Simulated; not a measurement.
**CaMg6Cd: single points about a listed cell**

Aim: see how energy, forces, stress and gap of CaMg6Cd answer to random distortions. Nothing is relaxed unless a step says so.

Computed with an electronic-structure code (DFT r2SCAN, scalar-relativistic, plane waves, PAW, unless a step's input says otherwise).

## Step 1: The system as given

Symmetry: Amm2, No. 38, orthorhombic system. Conventional cell: a = 5.202 Å, b = 6.630 Å, c = 11.443 Å, α = 90.00°, β = 90.00°, γ = 90.00°. Ca (site symmetry mm2) has 2 Cd at 3.23 Å and 10 Mg at 3.27 to 3.32 Å as nearest neighbours. Mg (site symmetry m) has 8 Mg at 3.20 to 3.36 Å and 2 Cd at 3.21 Å and 2 Ca at 3.29 to 3.32 Å as nearest neighbours. Mg (site symmetry mm2) is surrounded by 10 Mg at 3.20 to 3.36 Å and 2 Ca at 3.32 Å. Mg (site symmetry m) has 8 Mg at 3.20 to 3.41 Å and 2 Cd at 3.23 to 3.38 Å and 2 Ca at 3.27 Å as nearest neighbours. Around Mg (site symmetry mm2) lie 10 Mg at 3.24 to 3.31 Å and 2 Cd at 3.32 Å. Cd (site symmetry mm2) has 10 Mg at 3.21 to 3.38 Å and 2 Ca at 3.23 Å as nearest neighbours.

Coordinates:

```cif
data_structure
_symmetry_space_group_name_H-M 'Amm2'
_symmetry_Int_Tables_number 38
_cell_length_a 5.2016
_cell_length_b 6.6298
_cell_length_c 11.4430
_cell_angle_alpha 90.000
_cell_angle_beta 90.000
_cell_angle_gamma 90.000
_cell_volume 394.62
loop_
_atom_site_label
_atom_site_type_symbol
_atom_site_symmetry_multiplicity
_atom_site_Wyckoff_symbol
_atom_site_fract_x
_atom_site_fract_y
_atom_site_fract_z
_atom_site_occupancy
Ca1 Ca 2 a 0.00000 0.50000 0.33096 1
Mg1 Mg 4 d 0.00000 0.25329 0.08164 1
Mg2 Mg 2 a 0.00000 0.50000 0.83601 1
Mg3 Mg 4 e 0.50000 0.25695 0.91939 1
Mg4 Mg 2 b 0.50000 0.50000 0.66695 1
Cd1 Cd 2 b 0.50000 0.50000 0.16401 1
```

The structure comes from the Materials Project (structure only).

## Step 2: Probe: one point at the start

File input.yaml:

```yaml
crystal:
  lattice:
    - [5.201637, 0.0, 0.0]
    - [0.0, 3.314921, 5.7214935]
    - [0.0, -3.314921, 5.7214935]
  atoms:
    - { symbol: Ca, position: [0.0, 0.830959, 0.830959] }
    - { symbol: Mg, position: [0.0, 0.334932, 0.828354] }
    - { symbol: Mg, position: [0.0, 0.828354, 0.334932] }
    - { symbol: Mg, position: [0.0, 0.336008, 0.336008] }
    - { symbol: Mg, position: [0.5, 0.176344, 0.662438] }
    - { symbol: Mg, position: [0.5, 0.662438, 0.176344] }
    - { symbol: Mg, position: [0.5, 0.166952, 0.166952] }
    - { symbol: Cd, position: [0.5, 0.664012, 0.664012] }
basis:
  ecutwfc: 500
kpoints:
  mp_grid: { grid: [4, 4, 4] }
hamiltonian:
  xc: r2scan
scf:
  occupations: { method: gaussian, width: 0.1 }
output:
  forces: true
  stress: true
  eigenvalues: true
```

Launch:

```
$ dft run input.yaml --threads 1 --pin off --max-ram 2560MiB --backend cpu --events-out ev --progress --plain --runs-dir out
```

Log, shortened:

```text
Warning: RAYON_NUM_THREADS=1 ignored (pool sized by the plan → 1); use --threads N
[...]
Pseudopotentials: kind: paw
Pseudopotential: Ca, paw, valence charge 10, recommended cutoff 500 eV (meta_gga), Ca.paw
Pseudopotential: Mg, paw, valence charge 10, recommended cutoff 500 eV (meta_gga), Mg.paw
Pseudopotential: Cd, paw, valence charge 20, recommended cutoff 500 eV (meta_gga), Cd.paw
Functional definition: r2SCAN
[...]
Crystal: 8 atoms, lattice volume = 197.312 Å³
Basis set: ecut = 500 eV, 5007 PW (Γ), exchange–correlation on 160×200×200 points (64 copies of the dense FFT grid, shifted against one another)
Bands: 54, of which v1, the nominal top of the filled ones, is band 45 counted from 1 (44 counted from 0)
Symmetry: 4 space group operations
Space group: Amm2 (ITA 38), of the structure as read, at distance tolerance 5.8e-5 Å
k-points: 21 of 64 (time reversal used)
[...]
SCF iter   1: F=—  HF=-21648.428286 eV  |F-HF|=—  |Δ(HF+E_count)|=         —  Δρ=6.94e-3  dr2=5.98e-2  dr2_τ=9.24e-3  ethr=1.77e-3  ⟨swp⟩=9.2  Hψ=4869  notcnv=0  defer=1
[...]
SCF iter   8: F=-21648.492541 eV  HF=-21648.492541 eV  |F-HF|=1.47e-9  |Δ(HF+E_count)|=   8.05e-9  Δρ=1.92e-6  dr2=1.15e-8  dr2_τ=1.61e-10  ethr=1.11e-10  ⟨swp⟩=4.0  Hψ=3409  notcnv=0
[...]
SCF converged after 8 iterations
Free energy (F): -21648.492541 eV
[...]
E sigma→0 (E₀):  -21648.484816 eV
Entropy (-TS):   -0.015450 eV (-1.931 meV/atom)
Fermi energy:    6.486986 eV
[...]
--- Forces (eV/Å), atoms counted from 1 ---
  atom   1  Ca    -0.00000000     0.00000000    -0.09463634
  atom   2  Mg    -0.00000000     0.06005597    -0.04458341
  atom   3  Mg    -0.00000000    -0.06005597    -0.04458341
  atom   4  Mg     0.00000000     0.00000000     0.06249187
  atom   5  Mg     0.00000000     0.11949752     0.08382467
  atom   6  Mg     0.00000000    -0.11949752     0.08382467
  atom   7  Mg     0.00000000     0.00000000     0.02349492
  atom   8  Cd    -0.00000000     0.00000000    -0.06979788
[...]
--- Stress (GPa, compression-positive) ---
       -0.948537      -0.000000      -0.000000
       -0.000000      -0.590087      -0.000000
       -0.000000      -0.000000      -0.450731
  P = ⅓ Tr σ = -0.6631 GPa (-6.631 kbar)
--- Band table (eV; the first three rows and the last of 21) ---
[...]
```

Run time: 20 s. Hardware: 1 thread of Intel Xeon 6975P-C (Granite Rapids), shared host; peak memory 0.91 GiB.

From the probe: pressure -0.7 GPa, largest force 0.15 eV/Å, gap on this mesh none (metal). The gap decides the next run's mesh: 8×6×6 points.

## Step 3: Reference: the cell as listed

input.yaml, as its differences from that of step 2:

```diff
@@ -17,3 +17,3 @@
 kpoints:
-  mp_grid: { grid: [4, 4, 4] }
+  mp_grid: { grid: [8, 6, 6] }
 hamiltonian:
@@ -26 +26,2 @@
   eigenvalues: true
+  populations: true
```

Launch:

```
$ dft run input.yaml --threads 1 --pin off --max-ram 2560MiB --backend cpu --events-out ev --progress --plain --runs-dir out
```

Log, shortened:

```text
Warning: RAYON_NUM_THREADS=1 ignored (pool sized by the plan → 1); use --threads N
[...]
[... 5 set-up lines as earlier in the session ...]
[...]
Crystal: 8 atoms, lattice volume = 197.312 Å³
Basis set: ecut = 500 eV, 5007 PW (Γ), exchange–correlation on 160×200×200 points (64 copies of the dense FFT grid, shifted against one another)
Bands: 54, of which v1, the nominal top of the filled ones, is band 45 counted from 1 (44 counted from 0)
[... 2 set-up lines as earlier in the session ...]
k-points: 65 of 288 (time reversal used)
[...]
  atom   1  Ca    -0.00000000     0.00000000    -0.10775979
  atom   2  Mg    -0.00000000     0.07639794    -0.03815070
  atom   3  Mg    -0.00000000    -0.07639794    -0.03815070
  atom   4  Mg     0.00000000     0.00000000     0.05840161
  atom   5  Mg     0.00000000     0.09198192     0.06944456
  atom   6  Mg     0.00000000    -0.09198192     0.06944456
  atom   7  Mg     0.00000000     0.00000000     0.02324352
  atom   8  Cd    -0.00000000     0.00000000    -0.03643691
[...]
--- Stress (GPa, compression-positive) ---
       -1.057124      -0.000000      -0.000000
       -0.000000      -0.516685      -0.000000
       -0.000000      -0.000000      -0.521440
  P = ⅓ Tr σ = -0.6984 GPa (-6.984 kbar)
--- Band table (eV; the first three rows and the last of 65) ---
[...]
--- Löwdin populations: 8 sites ---
  site symbol       q [e]
     0     Ca      9.1954
     1     Mg      9.4354
     2     Mg      9.4354
     3     Mg      9.4654
     4     Mg      9.4413
     5     Mg      9.4413
     6     Mg      9.3723
     7     Cd     19.6063
  spilling = 0.051190 (of n_electrons = 90.000000)
```

Run time: 64 s. Hardware: 1 thread of Intel Xeon 6975P-C (Granite Rapids), shared host; peak memory 1.1 GiB.

Per atom:

```csv
atom,Löwdin electrons
Ca1,9.20
Mg2,9.44
Mg3,9.44
Mg4,9.47
Mg5,9.44
Mg6,9.44
Mg7,9.37
Cd8,19.61
```

The Löwdin counts miss 4.61 of the 90 electrons, which the atomic orbitals do not span, so they are no charges.

## Step 4: Variant: chi_scale 0.1

input.yaml, as its differences from that of step 3:

```diff
@@ -22,6 +22,6 @@
   occupations: { method: gaussian, width: 0.1 }
+  initial_density: { chi_scale: 0.1 }
 output:
   forces: true
+  eigenvalues: true
   stress: true
-  eigenvalues: true
-  populations: true
```

Launch:

```
$ dft run input.yaml --threads 1 --pin off --max-ram 2560MiB --backend cpu --events-out ev --progress --plain --runs-dir out
```

Log, shortened:

```text
Warning: RAYON_NUM_THREADS=1 ignored (pool sized by the plan → 1); use --threads N
[...]
[... 5 set-up lines as earlier in the session ...]
[...]
Crystal: 8 atoms, lattice volume = 197.312 Å³
Basis set: ecut = 500 eV, 5007 PW (Γ), exchange–correlation on 160×200×200 points (64 copies of the dense FFT grid, shifted against one another)
Bands: 54, of which v1, the nominal top of the filled ones, is band 45 counted from 1 (44 counted from 0)
[... 2 set-up lines as earlier in the session ...]
k-points: 65 of 288 (time reversal used)
[...]
SCF converged after 9 iterations
Free energy (F): -21648.494631 eV
[...]
E sigma→0 (E₀):  -21648.486131 eV
Entropy (-TS):   -0.016999 eV (-2.125 meV/atom)
Fermi energy:    6.514825 eV
[...]
--- Forces (eV/Å), atoms counted from 1 ---
  atom   1  Ca    -0.00000000     0.00000000    -0.10785469
  atom   2  Mg    -0.00000000     0.07640317    -0.03814378
  atom   3  Mg    -0.00000000    -0.07640317    -0.03814378
  atom   4  Mg     0.00000000     0.00000000     0.05839279
  atom   5  Mg     0.00000000     0.09196242     0.06944583
  atom   6  Mg     0.00000000    -0.09196242     0.06944583
  atom   7  Mg     0.00000000     0.00000000     0.02322906
  atom   8  Cd    -0.00000000     0.00000000    -0.03649260
[...]
--- Stress (GPa, compression-positive) ---
       -1.057132      -0.000000      -0.000000
       -0.000000      -0.516609      -0.000000
       -0.000000      -0.000000      -0.521409
  P = ⅓ Tr σ = -0.6984 GPa (-6.984 kbar)
--- Band table (eV; the first three rows and the last of 65) ---
[...]
```

It took 56 s on 1 thread of Intel Xeon 6975P-C (Granite Rapids), shared host; peak memory 1.1 GiB.

```csv
run,ending,energy change,pressure (GPa),gap (eV),force (eV/Å),cycles,time
step 3,converged,0,-0.7,0.00,0.12,8,64 s
variant,converged,0.0 meV/atom,-0.7,0.00,0.12,9,56 s
```

The changed start doesn't alter the result here (within 0.5 meV/atom). Cost: 9 SCF cycles against 8.

## Step 5: A random distortion, cell strained

Against the listed cell: strain xx, yy, zz, yz, xz, xy = +2.1, +4.6, +5.8, +0.5, +3.0, -0.7 %; atoms moved by 0.10 Å root mean square, at most 0.15 Å.

File input.yaml:

```yaml
crystal:
  lattice:
    - [5.311859688, -0.0342787878, 0.15604911]
    - [0.1497994756, 3.4988224915, 6.0701622254]
    - [0.1934901344, -3.4389756694, 6.0354881518]
  atoms:
    - { symbol: Ca, position: [0.0049292175, 0.8199753353, 0.8423831091] }
    - { symbol: Mg, position: [0.0278700724, 0.3293651233, 0.8251521872] }
    - { symbol: Mg, position: [-0.0063441567, 0.8226589175, 0.3293153507] }
    - { symbol: Mg, position: [-0.0024415391, 0.3514431303, 0.317110487] }
    - { symbol: Mg, position: [0.4986465799, 0.1659844321, 0.67102006] }
    - { symbol: Mg, position: [0.498773463, 0.6605965621, 0.1696789177] }
    - { symbol: Mg, position: [0.488242163, 0.1767934908, 0.1733213115] }
    - { symbol: Cd, position: [0.4903261223, 0.673178992, 0.6720205934] }
basis:
  ecutwfc: 500
kpoints:
  mp_grid: { grid: [6, 6, 6] }
hamiltonian:
  xc: r2scan
scf:
  occupations: { method: gaussian, width: 0.1 }
output:
  forces: true
  stress: true
  eigenvalues: true
```

Launch:

```
$ dft run input.yaml --threads 1 --pin off --max-ram 2560MiB --backend cpu --events-out ev --progress --plain --runs-dir out
```

Log, shortened:

```text
Warning: RAYON_NUM_THREADS=1 ignored (pool sized by the plan → 1); use --threads N
[...]
[... 5 set-up lines as earlier in the session ...]
[...]
Crystal: 8 atoms, lattice volume = 222.862 Å³
Basis set: ecut = 500 eV, 5677 PW (Γ), exchange–correlation on 160×216×216 points (64 copies of the dense FFT grid, shifted against one another)
Bands: 54, of which v1, the nominal top of the filled ones, is band 45 counted from 1 (44 counted from 0)
Symmetry: 1 space group operations
Space group: P1 (ITA 1), of the structure as read, at distance tolerance 6.1e-5 Å
k-points: 112 of 216 (time reversal used)
[...]
SCF converged after 8 iterations
Free energy (F): -21647.921267 eV
[...]
E sigma→0 (E₀):  -21647.912426 eV
Entropy (-TS):   -0.017682 eV (-2.210 meV/atom)
Fermi energy:    5.481525 eV
[...]
--- Forces (eV/Å), atoms counted from 1 ---
  atom   1  Ca    -0.12882697     0.48586601    -0.23262145
  atom   2  Mg    -0.34480235     0.10323667     0.08671895
  atom   3  Mg    -0.03682203    -0.12196221     0.16043191
  atom   4  Mg    -0.04036939    -0.42512417     0.12118550
  atom   5  Mg     0.14973075     0.18323430     0.03056800
  atom   6  Mg    -0.08769529    -0.19793038     0.21584240
  atom   7  Mg     0.18640974    -0.02444199    -0.13644368
  atom   8  Cd     0.30238090    -0.00290250    -0.24558813
[...]
--- Stress (GPa, compression-positive) ---
       -2.734295       0.082425      -1.289735
        0.082425      -3.758302      -0.170098
       -1.289735      -0.170098      -4.014749
  P = ⅓ Tr σ = -3.5024 GPa (-35.024 kbar)
--- Band table (eV; the first three rows and the last of 112) ---
[...]
```

It took 1.7 min on 1 thread of Intel Xeon 6975P-C (Granite Rapids), shared host; peak memory 1.6 GiB.

## Step 6: Random moves and strain, cell strained

What differs from the listed cell: strain xx, yy, zz, yz, xz, xy = -1.1, -3.9, -7.0, -1.1, +1.1, +0.6 %; atoms moved by 0.10 Å root mean square, at most 0.14 Å.

File input.yaml:

```yaml
crystal:
  lattice:
    - [5.145823435, 0.0315739366, 0.058206318]
    - [0.0841450827, 3.1221346293, 5.2853911901]
    - [0.0439019418, -3.2521269616, 5.3607061952]
  atoms:
    - { symbol: Ca, position: [0.019945644, 0.8343471924, 0.826730118] }
    - { symbol: Mg, position: [0.0027222199, 0.3565731169, 0.8117377949] }
    - { symbol: Mg, position: [-0.0074188183, 0.8369629742, 0.3338997188] }
    - { symbol: Mg, position: [0.0199206519, 0.3213439859, 0.3395857479] }
    - { symbol: Mg, position: [0.4983236047, 0.1635793294, 0.6746241503] }
    - { symbol: Mg, position: [0.5010381347, 0.6545840277, 0.1837452933] }
    - { symbol: Mg, position: [0.4831706826, 0.1734011443, 0.1666498521] }
    - { symbol: Cd, position: [0.4822978805, 0.6592057208, 0.663027833] }
basis:
  ecutwfc: 500
kpoints:
  mp_grid: { grid: [6, 6, 6] }
hamiltonian:
  xc: r2scan
scf:
  occupations: { method: gaussian, width: 0.1 }
output:
  forces: true
  stress: true
  eigenvalues: true
```

Launch:

```
$ dft run input.yaml --threads 1 --pin off --max-ram 2560MiB --backend cpu --events-out ev --progress --plain --runs-dir out
```

Log, shortened:

```text
Warning: RAYON_NUM_THREADS=1 ignored (pool sized by the plan → 1); use --threads N
[...]
[... 5 set-up lines as earlier in the session ...]
[...]
Crystal: 8 atoms, lattice volume = 174.544 Å³
Basis set: ecut = 500 eV, 4441 PW (Γ), exchange–correlation on 160×180×192 points (64 copies of the dense FFT grid, shifted against one another)
Bands: 54, of which v1, the nominal top of the filled ones, is band 45 counted from 1 (44 counted from 0)
[... 1 set-up line as earlier in the session ...]
Space group: P1 (ITA 1), of the structure as read, at distance tolerance 5.6e-5 Å
k-points: 112 of 216 (time reversal used)
[...]
SCF converged after 7 iterations
Free energy (F): -21647.968296 eV
[...]
E sigma→0 (E₀):  -21647.960022 eV
Entropy (-TS):   -0.016548 eV (-2.069 meV/atom)
Fermi energy:    7.724008 eV
[...]
--- Forces (eV/Å), atoms counted from 1 ---
  atom   1  Ca    -0.71826355    -0.39878199     0.46429148
  atom   2  Mg    -0.26336442    -0.37479367    -0.28524182
  atom   3  Mg    -0.07824558     0.04199502    -0.30383906
  atom   4  Mg    -0.48454359     0.37483732     0.34677438
  atom   5  Mg     0.32761118     0.26625638    -0.00358744
  atom   6  Mg     0.22627211     0.03177084     0.05802968
  atom   7  Mg     0.37593740    -0.03844080    -0.26385102
  atom   8  Cd     0.61454927     0.09716172    -0.01259877
[...]
--- Stress (GPa, compression-positive) ---
        2.664468      -0.114210      -0.812970
       -0.114210       5.062146       1.175796
       -0.812970       1.175796       7.424834
  P = ⅓ Tr σ = 5.0505 GPa (50.505 kbar)
--- Band table (eV; the first three rows and the last of 112) ---
[...]
```

Wall time 72 s (1 thread of Intel Xeon 6975P-C (Granite Rapids), shared host); peak memory 1.3 GiB.

## Step 7: Results

| step | case | energy (meV/atom) | pressure (GPa) | largest force (eV/Å) | gap on the mesh (eV) |
| --- | --- | --- | --- | --- | --- |
|  | listed cell | 0 | -0.7 | 0.12 | 0.00 |
| 5 | a random distortion, cell strained | +71.7* | -3.5 | 0.55 | 0.00 |
| 6 | random moves and strain, cell strained | +65.8* | 5.1 | 0.94 | 0.00 |

Energies are counted from the listed cell, with the smearing taken to zero; a star marks another k mesh, which can shift energies by itself, so starred rows don't rank against the others. A gap of 0.00 means none on the mesh at this level.

In words: The listed cell carries -0.7 GPa and forces up to 0.12 eV/Å at this level, so it is not this functional's equilibrium. No comparable point lies below the listed cell. The costliest is step 5, at 72 meV/atom. Among the distorted cells of the listed formula and level the largest force, 0.94 eV/Å, acts on Ca1 in step 6. The distorted cells of the listed formula and level show no gap on the mesh.
